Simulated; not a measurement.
# Ge: a listed cell, distorted in several ways, part 2 of 2

Aim: see how energy, forces, stress and gap of Ge answer to moves of single atoms, random distortions, further strains and shifts, swapped elements, distortions that keep the symmetry, other functionals. Nothing is relaxed unless a step says so.

DFT PBEsol, scalar-relativistic, plane waves, PAW. Earlier steps stand in the parts before.

**7. A random distortion, cell strained**

The change: strain xx, yy, zz, yz, xz, xy = +0.2, +1.3, +0.0, +1.6, -2.0, -0.9 %; atoms moved by 0.06 Å root mean square, at most 0.06 Å.

File input.yaml:

```yaml
crystal:
  lattice:
    - [-0.0832507011, 2.9104931653, 2.8732382644]
    - [2.7785593325, 0.0182455665, 2.7717419968]
    - [2.8084594314, 2.8388969966, -0.0116545324]
  atoms:
    - { symbol: Ge, position: [0.4855909105, 0.5105982459, 0.4940716283] }
    - { symbol: Ge, position: [0.7644090895, 0.7394017541, 0.7559283717] }
basis:
  ecutwfc: 420
kpoints:
  mp_grid: { grid: [12, 12, 12] }
hamiltonian:
  xc: pbesol
scf:
  occupations: { method: gaussian, width: 0.1 }
output:
  forces: true
  stress: true
  eigenvalues: true
```

Command:

```
$ dft run input.yaml --threads 1 --pin off --max-ram 1331MiB --backend cpu --events-out ev --progress --plain --runs-dir out
```

The program printed, cut to the lines that bear on the results:

```text
Warning: RAYON_NUM_THREADS=1 ignored (pool sized by the plan → 1); use --threads N
[...]
Pseudopotentials: kind: paw
Pseudopotential: Ge, paw, valence charge 14, recommended cutoff 420 eV (normal), Ge.paw
Functional definition: PBEsol
[...]
Crystal: 2 atoms, lattice volume = 45.923 Å³
Basis set: ecut = 420 eV, 905 PW (Γ), exchange–correlation on 60×54×54 points (8 copies of the dense FFT grid, shifted against one another)
Bands: 18, of which v1, the nominal top of the filled ones, is band 14 counted from 1 (13 counted from 0)
Symmetry: 2 space group operations
Space group: P-1 (ITA 2), of the structure as read, at distance tolerance 3.6e-5 Å
k-points: 868 of 1728
[...]
SCF iter   1: F=—  HF=-8506.929804 eV  |F-HF|=—  |Δ(HF+E_count)|=         —  Δρ=2.61e-3  dr2=3.50e-3  ethr=1.77e-3  ⟨swp⟩=5.8  Hψ=73727  notcnv=0
[...]
SCF iter   8: F=-8506.928375 eV  HF=-8506.928375 eV  |F-HF|=1.08e-8  |Δ(HF+E_count)|=   2.36e-8  Δρ=4.62e-6  dr2=5.03e-9  ethr=2.69e-10  ⟨swp⟩=4.6  Hψ=54514  notcnv=0
[...]
SCF converged after 8 iterations
Free energy (F): -8506.928375 eV
[...]
E sigma→0 (E₀):  -8506.928056 eV
Entropy (-TS):   -0.000637 eV (-0.319 meV/atom)
Fermi energy:    8.359261 eV
[...]
--- Forces (eV/Å), atoms counted from 1 ---
  atom   1  Ge    -0.05699872     0.89797462     0.10737869
  atom   2  Ge     0.05699872    -0.89797462    -0.10737869
[...]
--- Stress (GPa, compression-positive) ---
        0.149080       0.999963      -0.194014
        0.999963      -1.042662      -1.789805
       -0.194014      -1.789805       0.338357
  P = ⅓ Tr σ = -0.1851 GPa (-1.851 kbar)
--- Band table (eV; the first three rows and the last of 868) ---
  k-point 0: bands = ["-16.5548", "-16.5362", "-16.5316", "-16.5068", "-16.5030", "-16.3208", "-16.3006", "-16.2934", "-16.2921", "-16.2918", "-4.4258", "7.6388", "7.9780", "8.2929", "8.8833", "10.6391", "10.8463", "10.9882"]
[...]
```

Run time: 40 s. Hardware: 1 thread of an x86-64 CPU, shared host; peak memory 0.84 GiB.

**8. Another functional, on a distorted cell: r2SCAN**

The change: strain xx, yy, zz, yz, xz, xy = -1.0, -1.0, -1.0, +0.0, +0.0, +0.0 %.

File input.yaml:

```yaml
crystal:
  lattice:
    - [0.0, 2.7996619567, 2.7996619567]
    - [2.7996619567, 0.0, 2.7996619567]
    - [2.7996619567, 2.7996619567, 0.0]
  atoms:
    - { symbol: Ge, position: [0.5, 0.5, 0.5] }
    - { symbol: Ge, position: [0.75, 0.75, 0.75] }
basis:
  ecutwfc: 500
kpoints:
  mp_grid: { grid: [14, 14, 14] }
hamiltonian:
  xc: r2scan
scf:
  occupations: { method: gaussian, width: 0.1 }
output:
  forces: true
  stress: true
  eigenvalues: true
```

Command:

```
$ dft run input.yaml --threads 1 --pin off --max-ram 1331MiB --backend cpu --events-out ev --progress --plain --runs-dir out
```

The program printed, cut to the lines that bear on the results:

```text
Warning: RAYON_NUM_THREADS=1 ignored (pool sized by the plan → 1); use --threads N
[...]
[... 1 set-up line as earlier in the session ...]
Pseudopotential: Ge, paw, valence charge 14, recommended cutoff 500 eV (meta_gga), Ge.paw
Functional definition: r2SCAN
[...]
Crystal: 2 atoms, lattice volume = 43.888 Å³
Basis set: ecut = 500 eV, 1139 PW (Γ), exchange–correlation on 120×120×120 points (64 copies of the dense FFT grid, shifted against one another)
Bands: 18, of which v1, the nominal top of the filled ones, is band 14 counted from 1 (13 counted from 0)
[... 2 set-up lines as earlier in the session ...]
k-points: 104 of 2744
[...]
SCF iter   1: F=—  HF=-8605.785733 eV  |F-HF|=—  |Δ(HF+E_count)|=         —  Δρ=6.55e-3  dr2=6.24e-3  dr2_τ=5.17e-3  ethr=1.77e-3  ⟨swp⟩=5.8  Hψ=8867  notcnv=0
[...]
SCF iter   6: F=-8605.796832 eV  HF=-8605.796832 eV  |F-HF|=1.25e-9  |Δ(HF+E_count)|=   5.24e-9  Δρ=1.38e-6  dr2=4.52e-10  dr2_τ=1.53e-11  ethr=1.76e-10  ⟨swp⟩=2.0  Hψ=7025  notcnv=0
[...]
SCF converged after 6 iterations
Free energy (F): -8605.796832 eV
[...]
E sigma→0 (E₀):  -8605.796832 eV
Entropy (-TS):   -0.000000 eV (-0.000 meV/atom)
Fermi energy:    9.084073 eV
[...]
--- Forces (eV/Å), atoms counted from 1 ---
  atom   1  Ge    -0.00000000     0.00000000     0.00000000
  atom   2  Ge     0.00000000     0.00000000     0.00000000
[...]
--- Stress (GPa, compression-positive) ---
        3.166957       0.000000      -0.000000
        0.000000       3.166957       0.000000
        0.000000       0.000000       3.166957
  P = ⅓ Tr σ = 3.1670 GPa (31.670 kbar)
--- Band table (eV; the first three rows and the last of 104) ---
  k-point 0: bands = ["-16.6623", "-16.6623", "-16.6623", "-16.6202", "-16.6202", "-16.3818", "-16.3818", "-16.3818", "-16.3594", "-16.3594", "-4.7490", "8.8010", "8.8010", "8.8010", "9.5524", "11.5387", "11.5387", "11.5387"]
[...]
```

Wall time 7.8 s (1 thread of an x86-64 CPU, shared host); peak memory 0.52 GiB.

**9. A distortion of lower symmetry**

What differs from the listed cell: strain xx, yy, zz, yz, xz, xy = -2.8, -2.8, -2.8, +6.0, +6.0, -6.0 %; atoms moved by 0.06 Å root mean square, at most 0.06 Å.

File input.yaml:

```yaml
crystal:
  lattice:
    - [0.0, 2.9183288582, 2.9183288582]
    - [2.9183288582, 0.0, 2.9183288582]
    - [2.5788764582, 2.5788764582, 0.3394524]
  atoms:
    - { symbol: Ge, position: [0.5061229821, 0.5061229821, 0.4816310537] }
    - { symbol: Ge, position: [0.7438770179, 0.7438770179, 0.7683689463] }
basis:
  ecutwfc: 420
kpoints:
  mp_grid: { grid: [15, 15, 14] }
hamiltonian:
  xc: pbesol
scf:
  occupations: { method: gaussian, width: 0.1 }
output:
  forces: true
  stress: true
  eigenvalues: true
```

Command:

```
$ dft run input.yaml --threads 1 --pin off --max-ram 1331MiB --backend cpu --events-out ev --progress --plain --runs-dir out
```

The program printed, cut to the lines that bear on the results:

```text
Warning: crystal.symmetry: narrowed to the stabiliser of the k-point mesh — unitary ops 12 → 4; excluded 8 operations that carry a point of the 15×15×14 mesh (shift [0, 0, 0]) off the mesh (the run samples exactly the mesh kpoints.mp_grid names, as under crystal.symmetry.detect: false, [...]
Warning: RAYON_NUM_THREADS=1 ignored (pool sized by the plan → 1); use --threads N
[...]
[... 3 set-up lines as earlier in the session ...]
[...]
Crystal: 2 atoms, lattice volume = 41.036 Å³
Basis set: ecut = 420 eV, 789 PW (Γ), exchange–correlation on 60×60×50 points (8 copies of the dense FFT grid, shifted against one another)
Bands: 18, of which v1, the nominal top of the filled ones, is band 14 counted from 1 (13 counted from 0)
[... 1 set-up line as earlier in the session ...]
k-points: 848 of 3150
[...]
SCF iter   1: F=—  HF=-8505.368832 eV  |F-HF|=—  |Δ(HF+E_count)|=         —  Δρ=2.43e-3  dr2=1.10e-3  ethr=1.77e-3  ⟨swp⟩=5.8  Hψ=69551  notcnv=0
[...]
SCF iter   6: F=-8505.368902 eV  HF=-8505.368902 eV  |F-HF|=1.70e-9  |Δ(HF+E_count)|=   5.20e-7  Δρ=1.07e-5  dr2=4.97e-8  ethr=3.57e-10  ⟨swp⟩=3.0  Hψ=61430  notcnv=0
[...]
SCF converged after 6 iterations
Free energy (F): -8505.368902 eV
[...]
E sigma→0 (E₀):  -8505.368587 eV
Entropy (-TS):   -0.000630 eV (-0.315 meV/atom)
Fermi energy:    9.673106 eV
[...]
--- Forces (eV/Å), atoms counted from 1 ---
  atom   1  Ge     4.85559409     4.85559409    -4.85688318
  atom   2  Ge    -4.85559409    -4.85559409     4.85688318
[...]
--- Stress (GPa, compression-positive) ---
       21.944330      26.148419     -26.148243
       26.148419      21.944330     -26.148243
      -26.148243     -26.148243      21.938416
  P = ⅓ Tr σ = 21.9424 GPa (219.424 kbar)
--- Band table (eV; the first three rows and the last of 848) ---
  k-point 0: bands = ["-15.8407", "-15.4576", "-15.4575", "-15.2682", "-15.2682", "-15.0798", "-15.0798", "-14.9512", "-14.9511", "-14.7846", "-4.0647", "9.2065", "9.8306", "10.0527", "10.0529", "11.0168", "11.0169", "16.4418"]
[...]
```

It took 28 s on 1 thread of an x86-64 CPU, shared host; peak memory 0.79 GiB.

**10. Summary of results**

This closing draws on all 2 parts.

```
step                                                case  energy (meV/atom)  pressure (GPa)  largest force (eV/Å)  gap on the mesh (eV)
   3  substitution of an element, cell strained: Ge → Sn                n/a            21.5                  0.00                  0.10
   4                                      one atom moved               +0.0             2.3                  2.34                  0.00
   5                a distortion that keeps the symmetry             -77.0*             9.2                  0.00                  0.34
   6                          a change within a subgroup             +709.9             6.5                  7.82                  0.00
   7                  a random distortion, cell strained             -103.8            -0.2                  0.91                  0.00
   8     another functional, on a distorted cell: r2SCAN                n/a             3.2                  0.00                  0.57
   9                      a distortion of lower symmetry            +675.9*            21.9                  8.41                  0.00
```

Energies are counted from step 4, with the smearing taken to zero; a star marks another k mesh, which can shift energies by itself, so starred rows don't rank against the others. Other atoms or functionals have another zero of energy (n/a). A gap of 0.00 means none on the mesh at this level.

In words: Among the distorted cells of the listed formula and level the largest force, 8.41 eV/Å, comes in step 9, shared by 2 atoms. Among the distorted cells of the listed formula and level the gap runs from none (metal) to 0.34 eV.

The gaps are Kohn-Sham values of a semilocal functional, not quasiparticle or optical gaps. Such gaps usually fall short of the measured ones.
